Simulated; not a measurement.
# AgCl: response to strain

Aim: deform AgCl (equal xx and yy strain of -3 %) and compute stress, forces and field gradients with LAPW, PAW and all-electron datasets made for the crystal.

Program: an electronic-structure code. Level of theory: DFT PBE, scalar-relativistic. These are calculated values, not measurements.

### 1 The structure to begin with

The structure is orthorhombic, space group Cmcm (No. 63). The conventional cell has a = 3.742 Å, b = 11.113 Å, c = 3.924 Å, α = 90.00°, β = 90.00°, γ = 90.00°. Around Ag (site symmetry m2m) lie 5 Cl at 2.73 to 2.91 Å and 2 Ag at 3.02 Å. Cl (site symmetry m2m) is surrounded by 5 Ag at 2.73 to 2.91 Å.

Structure file:

```xyz
4
Lattice="1.8709 -5.5566 0.0000 1.8709 5.5566 0.0000 0.0000 0.0000 3.9240" Properties=species:S:1:pos:R:3 pbc="T T T"
Ag    1.8709    1.1496    2.9430
Ag    1.8709   -1.1496    0.9810
Cl    1.8709   -4.0613    0.9810
Cl    1.8709    4.0613    2.9430
```

Atoms are numbered in the order of the input: Ag1, Ag2, Cl3, Cl4.

### 2 After the deformation

Space group Cmcm before, Cmcm after.

### 3 LAPW, all electrons

input.yaml

```yaml
crystal:
  lattice:
    - [1.8147824119, -5.3898973787, 0.0]
    - [1.8147824119, 5.3898973787, 0.0]
    - [0.0, 0.0, 3.92403735]
  atoms:
    - { symbol: Ag, position: [0.3965554, 0.6034446, 0.75] }
    - { symbol: Ag, position: [0.6034446, 0.3965554, 0.25] }
    - { symbol: Cl, position: [0.86544873, 0.13455127, 0.25] }
    - { symbol: Cl, position: [0.13455127, 0.86544873, 0.75] }
kpoints:
  mp_grid: { grid: [9, 9, 8] }
  band_path:
    path:
      - [0.0, 0.0, 0.0]
      - [-0.5, 0.5, 0.0]
      - [-0.2783418463, 0.7216581537, 0.0]
      - [0.2783418463, 0.2783418463, 0.0]
      - [0.0, 0.0, 0.0]
      - [0.0, 0.0, 0.5]
      - [0.2783418463, 0.2783418463, 0.5]
      - [-0.2783418463, 0.7216581537, 0.5]
      - [-0.5, 0.5, 0.5]
    npoints: 5
scf:
  occupations: { method: fermi_dirac, width: 0.03 }
hamiltonian:
  xc: pbe
  pseudopotentials: { kind: all_electron, lapw: { basis_error: 0.001 } }
output:
  forces: true
  stress: true
  eigenvalues: true
```

Run with:

```console
dft run input.yaml --threads 1 --pin off --max-ram 6144MiB --backend cpu --events-out ev --progress --plain --runs-dir out
```

The log of the run (excerpt; [...] marks lines left out):

```text
LAPW: plane waves up to 7.691 Å⁻¹, error target 1.0e-3 eV per atom; small_component_spin mean_spin; Cl in spheres of 1.208 Å, 15 of its electrons in bands, Dirac shells []; Ag in spheres of 1.485 Å, 19 of its electrons in bands, Dirac shells []
[...]
Pseudopotentials: kind: all_electron
Pseudopotential: Ag, LAPW, valence charge 19, Koelling and Harmon's equation, gaussian nucleus
Pseudopotential: Cl, LAPW, valence charge 15, Koelling and Harmon's equation, gaussian nucleus
Functional definition: PBE
[...]
Crystal: 4 atoms, lattice volume = 76.766 Å³
Basis set: ecut = 225.3406330349467 eV, 597 PW (Γ), FFT grids on a1+a2, a2, a3, exchange–correlation at level 2
Bands: 41, of which v1, the nominal top of the filled ones, is band 34 counted from 1 (33 counted from 0)
Symmetry: 8 space group operations
Space group: Cmcm (ITA 63), of the structure as read, at distance tolerance 4.3e-5 Å
k-points: 125 of 648
[...]
SCF iter   1: F=—  HF=-314430.584297 eV  |F-HF|=—  |Δ(HF+E_count)|=         —  Δρ=2.42e-2  dr2=8.94e-1  ethr=1.31e-3  ⟨swp⟩=2.0  Hψ=33754  notcnv=0
[...]
the basis was enlarged: its passes take 274.8 KiB over the memory plan, 1 of 1 planned eigensolver slots
[...]
SCF iter   9: F=-314430.105503 eV  HF=-314430.105503 eV  |F-HF|=8.67e-9  |Δ(HF+E_count)|=   4.96e-8  Δρ=6.74e-6  dr2=4.69e-8  ethr=4.91e-10  ⟨swp⟩=2.9  Hψ=15173  notcnv=0
[...]
the search or the solves at the SCF's close seem to have found levels that the self-consistency loop had missed (the run counts 1). By its estimate they hold under 1e-12 electrons; where the run keeps them, the occupations were computed again with them
NSCF: frozen V_eff on 41 k-points
SCF converged after 9 iterations
Free energy (F): -314430.105503 eV
[...]
E sigma→0 (E₀):  -314430.105503 eV
Entropy (-TS):   -0.000001 eV (-0.000 meV/atom)
Fermi energy:    11.093413 eV
[...]
--- Forces (eV/Å), atoms counted from 1 ---
  atom   1  Ag     0.00000000    -0.02550391     0.00000000
  atom   2  Ag     0.00000000     0.02550391     0.00000000
  atom   3  Cl     0.00000000     0.03920281     0.00000000
  atom   4  Cl     0.00000000    -0.03920281     0.00000000
[...]
--- Stress (GPa, compression-positive) ---
        5.728980       0.000000       0.000000
        0.000000       4.890673       0.000000
        0.000000       0.000000       5.514094
  P = ⅓ Tr σ = 5.3779 GPa (53.779 kbar)
--- Band table (eV; the first three rows and the last of 125) ---
[...]
```

Wall time 85 s (1 thread of Arm Neoverse V2, shared host); peak memory 0.81 GiB.

This run gives: pressure 5.38 GPa; gap 0.49 eV, indirect from C0–Σ0 to Γ; largest force 0.039 eV/Å.

### 4 Frozen-core PAW

input.yaml

```yaml
crystal:
  lattice:
    - [1.8147824119, -5.3898973787, 0.0]
    - [1.8147824119, 5.3898973787, 0.0]
    - [0.0, 0.0, 3.92403735]
  atoms:
    - { symbol: Ag, position: [0.3965554, 0.6034446, 0.75] }
    - { symbol: Ag, position: [0.6034446, 0.3965554, 0.25] }
    - { symbol: Cl, position: [0.86544873, 0.13455127, 0.25] }
    - { symbol: Cl, position: [0.13455127, 0.86544873, 0.75] }
kpoints:
  mp_grid: { grid: [9, 9, 8] }
scf:
  occupations: { method: fermi_dirac, width: 0.03 }
hamiltonian:
  xc: pbe
  pseudopotentials: { kind: paw }
output:
  forces: true
  stress: true
  eigenvalues: true
  efg: { contact_densities: true }
```

Run with:

```console
dft run input.yaml --threads 1 --pin off --max-ram 6144MiB --backend cpu --events-out ev --progress --plain --runs-dir out
```

The log of the run (excerpt; [...] marks lines left out):

```text
Ag: output.efg is read without spin–orbit coupling, which moves field gradients at and beside such atoms by some per cent and up to a factor of two; PAW files take it under magnetization.noncollinear and magnetization.spin_orbit
[...]
Pseudopotentials: kind: paw
Pseudopotential: Ag, paw, valence charge 19, recommended cutoff 420 eV (normal)
Pseudopotential: Cl, paw, valence charge 7, recommended cutoff 420 eV (normal)
[... 1 set-up line as earlier in the session ...]
[...]
Crystal: 4 atoms, lattice volume = 76.766 Å³
Basis set: ecut = 420 eV, 1509 PW (Γ), exchange–correlation on 80×80×54 points (8 copies of the dense FFT grid, shifted against one another)
Bands: 32, of which v1, the nominal top of the filled ones, is band 26 counted from 1 (25 counted from 0)
[... 2 set-up lines as earlier in the session ...]
k-points: 125 of 648
[...]
--- Stress (GPa, compression-positive) ---
        5.724613       0.000000       0.000000
        0.000000       4.890077       0.000000
        0.000000       0.000000       5.509757
  P = ⅓ Tr σ = 5.3748 GPa (53.748 kbar)
--- PAW observables at the nuclei: V_zz in 10²¹ V/m², potentials from the cell's mean, atoms counted from 1 ---
  atom   1  Ag V_zz =    +4.505910   η = 0.1400   by run symmetry: allowed
            electrostatic potential = -7476.927567 V   contact ρ = 948351.912081 e/Å³
  atom   2  Ag V_zz =    +4.505910   η = 0.1400   by run symmetry: allowed
            electrostatic potential = -7476.927567 V   contact ρ = 948351.912081 e/Å³
  atom   3  Cl V_zz =    -4.913666   η = 0.0491   by run symmetry: allowed
            electrostatic potential = -1779.456293 V   contact ρ = 24097.850471 e/Å³
  atom   4  Cl V_zz =    -4.913666   η = 0.0491   by run symmetry: allowed
            electrostatic potential = -1779.456293 V   contact ρ = 24097.850471 e/Å³
--- Band table (eV; the first three rows and the last of 125) ---
[...]
```

It took 13 s on 1 thread of Arm Neoverse V2, shared host; peak memory 0.52 GiB.

Read from it: pressure 5.37 GPa; gap on the k mesh 0.50 eV; largest force 0.039 eV/Å; Vzz Ag1 4.51 (η = 0.14), Cl3 -4.91 (η = 0.05) (10²¹ V/m²).

### 5 Datasets made for this crystal

input.yaml: that of step 4 with these lines changed.

```diff
@@ -16,3 +16,3 @@
   xc: pbe
-  pseudopotentials: { kind: paw }
+  pseudopotentials: { kind: all_electron, datasets: crystal }
 output:
```

Run with:

```console
dft run input.yaml --threads 1 --pin off --max-ram 6144MiB --backend cpu --events-out ev --progress --plain --runs-dir out
```

The log of the run:

```text
hamiltonian.pseudopotentials.datasets: crystal makes datasets for this crystal and solves the spheres of its atoms anew in each pass: cutoff 260.0 eV, the density's 1040.0 eV; for an error of 0.50 meV an atom under PBE, 2.0 meV for the cell; an energy difference from a run of another recipe may be off by several times the error for the cell, under r2SCAN by more, where some 0.1 meV an atom stays at smaller errors; Cl in spheres of 1.318 Å, 7 of its electrons in bands; Ag in spheres of 1.376 Å, 11 of its electrons in bands, 8 on its site; only band paths and densities of states list, in semicore columns, the levels of the semicore shells that are solved separately: 4s of Ag, 4p of Ag
Ag: output.efg is read without spin–orbit coupling, which moves field gradients at and beside such atoms by some per cent and up to a factor of two; PAW files take it under magnetization.noncollinear and magnetization.spin_orbit
Engine: dft
[... 1 set-up line as earlier in the session ...]
Pseudopotential: Ag, paw, valence charge 19, recommended cutoff 260 eV (normal), Koelling and Harmon's equation, gaussian nucleus
Pseudopotential: Cl, paw, valence charge 7, recommended cutoff 260 eV (normal), Koelling and Harmon's equation, gaussian nucleus
[... 1 set-up line as earlier in the session ...]
  parameter kappa = 0.804
  parameter beta = 0.06672455060314922
  exchange = pbe_x(kappa = kappa, mu = beta*pi^2/3)
  correlation = pbe_c(beta = beta)
Crystal: 4 atoms, lattice volume = 76.766 Å³
Basis set: ecut = 260 eV, 717 PW (Γ), exchange–correlation on 60×60×48 points (8 copies of the dense FFT grid, shifted against one another)
Bands: 22, of which v1, the nominal top of the filled ones, is band 18 counted from 1 (17 counted from 0)
[... 2 set-up lines as earlier in the session ...]
k-points: 125 of 648
Non-local potential: Ag, projectors of the file, l = 0: 1, l = 1: 1, l = 2: 2
Non-local potential: Cl, projectors of the file, l = 0: 1, l = 1: 1, l = 2: 2
PAW form: soft (Blöchl's): semilocal exchange-correlation on the pseudo side does not see the compensation charge
PAW one-centre angular grid: Ag, 590 points (default); XC on its mesh's 1875 points in the sphere
PAW one-centre angular grid: Cl, 110 points (default); XC on its mesh's 1967 points in the sphere
Initial density: superposition of atomic densities (neutral atoms: chi_scale 0, normalization atom)
Initial wavefunctions: pseudopotential atomic-orbital guess
Functional: x = pbe(κ = 0.804, μ = 0.2195149727645171), c = pbe(β = 0.06672455060314922)
iter 1 solved again at ethr=4.11e-3 eV; its pass at ethr=1.00e-1 eV (dr2=1.48e0 eV) is discarded
SCF iter   1: F=—  HF=-314430.577330 eV  |F-HF|=—  |Δ(HF+E_count)|=         —  Δρ=2.97e-2  dr2=1.45e0  ethr=4.11e-3  ⟨swp⟩=3.2  Hψ=13538  notcnv=1
preconditioner: auto → none  [insulator: Δε(μ)=0.369 eV  Ē_g=9.357 eV  σ=0.030 eV  W_gap=0.99  n_scr=14 (ndim 8)  ℏωp=25.4 eV  f_vac=0.000  D(μ)=0.00/eV (n_scr^D=0)  ε∞_Penn≈8.4]
SCF iter   2: F=—  HF=-314430.174358 eV  |F-HF|=—  |Δ(HF+E_count)|=   4.03e-1  Δρ=1.78e-2  dr2=2.18e-1  ethr=4.04e-3  ⟨swp⟩=3.4  Hψ=8012  notcnv=0  defer=9
iter 3 solved again at ethr=4.14e-5 eV; its pass at ethr=6.04e-4 eV (dr2=1.49e-2 eV) is discarded
SCF iter   3: F=—  HF=-314430.104244 eV  |F-HF|=—  |Δ(HF+E_count)|=   7.01e-2  Δρ=4.63e-3  dr2=1.50e-2  ethr=4.14e-5  ⟨swp⟩=2.1  Hψ=13481  notcnv=0  defer=9
SCF iter   4: F=—  HF=-314430.105826 eV  |F-HF|=—  |Δ(HF+E_count)|=   1.58e-3  Δρ=2.28e-3  dr2=6.08e-3  ethr=4.14e-5  ⟨swp⟩=3.5  Hψ=7760  notcnv=0  defer=21
SCF iter   5: F=—  HF=-314430.106311 eV  |F-HF|=—  |Δ(HF+E_count)|=   4.85e-4  Δρ=5.81e-4  dr2=2.55e-4  ethr=1.69e-5  ⟨swp⟩=3.1  Hψ=7029  notcnv=0  defer=9
SCF iter   6: F=—  HF=-314430.106313 eV  |F-HF|=—  |Δ(HF+E_count)|=   2.21e-6  Δρ=1.94e-4  dr2=3.67e-5  ethr=7.09e-7  ⟨swp⟩=3.1  Hψ=6727  notcnv=0  defer=7
SCF iter   7: F=—  HF=-314430.106235 eV  |F-HF|=—  |Δ(HF+E_count)|=   7.85e-5  Δρ=1.24e-4  dr2=1.14e-5  ethr=1.02e-7  ⟨swp⟩=3.1  Hψ=6903  notcnv=0  defer=7
SCF iter   8: F=—  HF=-314430.106236 eV  |F-HF|=—  |Δ(HF+E_count)|=   1.36e-6  Δρ=1.18e-5  dr2=1.47e-7  ethr=3.17e-8  ⟨swp⟩=3.0  Hψ=5883  notcnv=0  defer=5
SCF iter   9: F=-314430.106236 eV  HF=-314430.106236 eV  |F-HF|=1.97e-8  |Δ(HF+E_count)|=   5.87e-8  Δρ=5.81e-6  dr2=2.57e-8  ethr=4.07e-10  ⟨swp⟩=3.0  Hψ=7265  notcnv=0  defer=4
SCF 1 converged in 9 iterations: F = -314430.106240 eV  dr2 = 2.57e-8
  Residual-converged pass: ⟨swp⟩=3.0  Hψ=5861  notcnv=0  max |occ|·‖R‖ = 6.6e-6 eV (tolerance 6.7e-6 eV)  dr2=2.61e-8  dr2_onsite=1.33e-8  max |Δocc| = 9.9e-11
SCF converged after 9 iterations
Free energy (F): -314430.106240 eV
Harris-Foulkes:  -314430.106240 eV  (|F-HF|=1.97e-8)
Internal energy: -314430.106239 eV  (E = F + TS)
E sigma→0 (E₀):  -314430.106239 eV
Entropy (-TS):   -0.000001 eV (-0.000 meV/atom)
Past the cutoff: the bands carry plane waves up to 1.75 times it, of which those up to 1.5 times it add -0.000186 eV an atom, each by itself; the spheres take 0.000234 eV an atom off the energy for waves past 1.75 times it
By the cutoff:   a pressure is off by up to 0.007 GPa (1.2 times the spheres' own share and the shells' term, over an atom's volume, and 0.004 GPa: a bound that held against runs at twice the plane waves)
Past the cutoffs: a stress includes 0.0015 GPa for waves and charges beyond them, in addition to the slope of what the spheres take
In the spheres:  the bands' charges fall short by 3.9e-7 e at most (sound up to 1e-3), those of shells solved beside the bands by 3.0e-7 e (sound up to 5e-4)
Fermi energy:    11.093286 eV
--- Per-component energies (eV) ---
  The terms above E_closure are by the made datasets' own strengths, without shells solved beside the bands.
--- Forces (eV/Å), atoms counted from 1 ---
  atom   1  Ag     0.00000000    -0.02574280     0.00000000
  atom   2  Ag     0.00000000     0.02574280     0.00000000
  atom   3  Cl     0.00000000     0.03933107     0.00000000
  atom   4  Cl     0.00000000    -0.03933107     0.00000000
  max |Σ_I F_I| component: 6.94e-18 eV/Å
--- Stress (GPa, compression-positive) ---
        5.730032       0.000000       0.000000
        0.000000       4.891581       0.000000
        0.000000       0.000000       5.514928
  P = ⅓ Tr σ = 5.3788 GPa (53.788 kbar)
  It holds what live shells' own plane waves past their cutoff add
--- PAW observables at the nuclei: V_zz in 10²¹ V/m², potentials from the cell's mean, atoms counted from 1 ---
  atom   1  Ag V_zz =    +4.485126   η = 0.1407   by run symmetry: allowed
            electrostatic potential = -7476.857381 V   contact ρ = 948354.478364 e/Å³
  atom   2  Ag V_zz =    +4.485126   η = 0.1407   by run symmetry: allowed
            electrostatic potential = -7476.857381 V   contact ρ = 948354.478364 e/Å³
  atom   3  Cl V_zz =    -4.869180   η = 0.0508   by run symmetry: allowed
            electrostatic potential = -1779.403226 V   contact ρ = 24122.686338 e/Å³
  atom   4  Cl V_zz =    -4.869180   η = 0.0508   by run symmetry: allowed
            electrostatic potential = -1779.403226 V   contact ρ = 24122.686338 e/Å³
--- Band table (eV; the first three rows and the last of 125) ---
  k-point 0: bands = ["-4.7440", "-4.0217", "5.8453", "6.9845", "7.3441", "7.4529", "7.4761", "7.5901", "7.8153", "7.9174", "8.0614", "8.1777", "8.2416", "8.4904", "8.4938", "8.8211", "9.0498", "9.2871", "11.3109", "13.8448"]
  k-point 1: bands = ["-4.6919", "-4.0178", "5.8862", "6.6271", "7.0296", "7.3210", "7.3494", "7.3688", "7.6498", "7.8353", "8.1776", "8.1793", "8.3976", "8.4336", "8.8744", "9.0616", "9.1028", "9.4367", "11.8915", "14.2467"]
  k-point 2: bands = ["-4.5505", "-4.0215", "5.9534", "6.0022", "6.6345", "6.7711", "6.8410", "7.1220", "7.7909", "7.8198", "8.2280", "8.2909", "8.3861", "8.4193", "9.1250", "9.2578", "9.8488", "9.8820", "13.0306", "15.2379"]
  k-point 124: bands = ["-4.1593", "-4.1593", "4.9306", "4.9306", "6.4176", "6.4176", "6.6247", "6.6247", "8.0346", "8.0346", "8.2488", "8.2488", "8.8223", "8.8223", "10.0299", "10.0299", "10.6115", "10.6115", "14.5195", "14.5195"]
```

Run time: 29 s. Hardware: 1 thread of Arm Neoverse V2, shared host; peak memory 0.95 GiB.

In short: pressure 5.38 GPa; gap on the k mesh 0.51 eV; largest force 0.039 eV/Å; Vzz Ag1 4.49 (η = 0.14), Cl3 -4.87 (η = 0.05) (10²¹ V/m²).

### 6 Stress and forces compared

Stress (GPa, compression positive):

```csv
method,xx,yy,zz,yz,xz,xy
LAPW,5.73,4.89,5.51,0.00,0.00,0.00
PAW,5.72,4.89,5.51,0.00,0.00,0.00
crystal datasets,5.73,4.89,5.51,0.00,0.00,0.00
```

Forces (eV/Å):

```csv
atom,LAPW x,LAPW y,LAPW z,PAW x,PAW y,PAW z,crystal datasets x,crystal datasets y,crystal datasets z
Ag1,0.000,-0.026,0.000,0.000,-0.026,0.000,0.000,-0.026,0.000
Ag2,0.000,0.026,0.000,0.000,0.026,0.000,0.000,0.026,0.000
Cl3,0.000,0.039,0.000,0.000,0.039,0.000,0.000,0.039,0.000
Cl4,0.000,-0.039,0.000,0.000,-0.039,0.000,0.000,-0.039,0.000
```

| method | pressure (GPa) | gap on the k mesh (eV) | largest force (eV/Å) | Vzz Ag1 (10²¹ V/m²) | Vzz Cl3 (10²¹ V/m²) | SCF cycles, all passes |
| --- | --- | --- | --- | --- | --- | --- |
| LAPW | 5.38 | 0.51 | 0.039 | – | – | 9 |
| PAW | 5.37 | 0.50 | 0.039 | 4.51 | -4.91 | 6 |
| crystal datasets | 5.38 | 0.51 | 0.039 | 4.49 | -4.87 | 9 |

### 7 Summary of results

| quantity | value |
| --- | --- |
| pressure | LAPW 5.38, PAW 5.37, crystal datasets 5.38 GPa |
| largest shear or deviatoric stress (LAPW) | 0.49 GPa |

The largest part of the stress beyond the pressure is 0.49 GPa in size, in the yy component; the atoms are carried along and not relaxed. No run of the undeformed cell stands beside it, so the pressure holds what the given cell had before the change. PAW: stress within 0.01 GPa of LAPW, forces within 1 meV/Å. Crystal datasets: stress within 0.01 GPa of LAPW, forces within 1 meV/Å.
